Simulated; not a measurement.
# AlGeHO (singlet): trial inputs and their diagnosis

2 inputs are run for AlGeHO (singlet) as typed; the log has to tell whether the result can be used and what must change.

The runs use an electronic-structure code, Gaussian basis; the settings change from run to run.

24 further runs of the same task are left out: 6 that didn't finish, 18 set aside as unsound or not needed. Runs told in other sessions of the task aren't counted.

## Step 1: What is computed

The geometry is a PBE0/def2-TZVP stationary point (not a proven minimum) of the parent state, kept for this charge and spin. No spin-orbit coupling is included. 

4 atoms, charge 0, spin multiplicity 1.

Atoms are counted from 1 here; the program's logs count them from 0.

Bond lengths: Al1–Ge2 2.419 Å, Al1–O3 1.651 Å, O3–H4 0.948 Å. Angles: Ge2–Al1–O3 180.0°, Al1–O3–H4 180.0°.

## Step 2: Attempt 1

The input, in.yaml:

```yaml
crystal:
  periodic: [false, false, false]
  atoms:
    - {symbol: Al, position_ang: [0.000000, 0.000000, -0.457800]}
    - {symbol: Ge, position_ang: [0.000000, 0.000000, -2.877000]}
    - {symbol: O, position_ang: [0.000000, 0.000000, 1.193600]}
    - {symbol: H, position_ang: [0.000000, 0.000000, 2.141200]}
basis:
  gaussian: {orbitals: STO-3G}
correlation: {method: sc_nevpt2, electrons: all, active_space: {window: {electrons: 2, orbitals: 2}, states: [{multiplicity: 1, irrep: T2g, weights: [1]}]}}
```

Command:

```console
$ dft run in.yaml --threads 1 --pin off --events-out ev --progress --plain --max-ram 2393MiB
```

Standard output:

```text
Functional definition: HF
  name "HF"
  cite "Fock, Z. Phys. 61, 126 (1930) doi:10.1007/BF01340294"
  parent pbe
  exchange = exact_x
  correlation = 0
466 factors; integrals over basis functions are off by at most 6.1e-8 eV
mean field evaluation 1: about -64353.3284 eV, gradient 2.4e1 eV
mean field evaluation 2: about -64353.3538 eV, gradient 2.4e1 eV
mean field evaluation 4: about -64355.4332 eV, gradient 1.1e0 eV
mean field evaluation 8: about -64355.4408 eV, gradient 4.1e-2 eV
mean field evaluation 16: about -64355.4408 eV, gradient 4.4e-2 eV
mean field -64355.44079793 eV, -2365.0188276396 hartree, gradient 1.5e-6 eV, S^2 0.000000; 3 other end points of the search recorded, 0 dependent functions left out; unrestricted orbitals would lower it
reference -64355.44079793 eV, -2365.0188276396 hartree; 27, 27 occupied and 6, 6 virtual orbitals, 466 factors
Error: the irrep T2g is not accepted for these orbitals, which take A1, B1, B2, A2, or 1 to 4
```

Wall time 0.39 s (1 thread of Arm Neoverse V1, shared host).

Diagnosis: The run stopped with an error. The symmetry label isn't among those of the (sub)group in which the program labels its orbitals. Fix: name an irrep that the log lists.

## Step 3: Attempt 2

The input, in.yaml:

```yaml
crystal:
  periodic: [false, false, false]
  atoms:
    - {symbol: Al, position_ang: [0.000000, 0.000000, -0.457800]}
    - {symbol: Ge, position_ang: [0.000000, 0.000000, -2.877000]}
    - {symbol: O, position_ang: [0.000000, 0.000000, 1.193600]}
    - {symbol: H, position_ang: [0.000000, 0.000000, 2.141200]}
basis:
  gaussian: {orbitals: cc-pVDZ, fitting: {mean_field: def2-universal-jkfit}}
correlation: {active_space: {ras: {orbitals: [27, 0, 37], electrons: 51, max_holes: 2, max_particles: 2}, fixed_orbitals: true}}
output: {forces: true}
```

Launched as before.

Standard output:

```text
Functional definition: HF
  name "HF"
  cite "Fock, Z. Phys. 61, 126 (1930) doi:10.1007/BF01340294"
  parent pbe
  exchange = exact_x
  correlation = 0
489 factors; integrals over basis functions are off by at most 1.8e-1 eV
mean field evaluation 1: about -65105.1871 eV, gradient 3.7e1 eV
mean field evaluation 2: about -65106.7242 eV, gradient 2.6e1 eV
mean field evaluation 4: about -65107.9823 eV, gradient 5.7e-1 eV
mean field evaluation 8: about -65107.4213 eV, gradient 8.1e0 eV
mean field evaluation 16: about -65102.5808 eV, gradient 3.8e-2 eV
mean field -65107.98985183 eV, -2392.6744952740 hartree, gradient 2.3e-6 eV, S^2 0.000000; 4 other end points of the search recorded, 0 dependent functions left out
reference -65107.98985183 eV, -2392.6744952740 hartree; 27, 27 occupied and 37, 37 virtual orbitals, 489 factors
Error: 51 electrons in 64 orbitals form no window around the highest filled level of the reference
```

It took 1.2 s on 1 thread of Arm Neoverse V1, shared host.

What is wrong: The run stopped with an error. The electron count of the restricted space is wrong. To mend it, count the correlated electrons again.

## Step 4: How the runs ended

| attempt | level | ended | cause | time |
| --- | --- | --- | --- | --- |
| 1 | NEVPT2(2,2)/STO-3G | stopped by an error | the symmetry label isn't among those of the (sub)group in which the program labels its orbitals | 0.39 s |
| 2 | CISD/cc-pVDZ | stopped by an error | the electron count of the restricted space is wrong | 1.2 s |

2 stopped by an error.
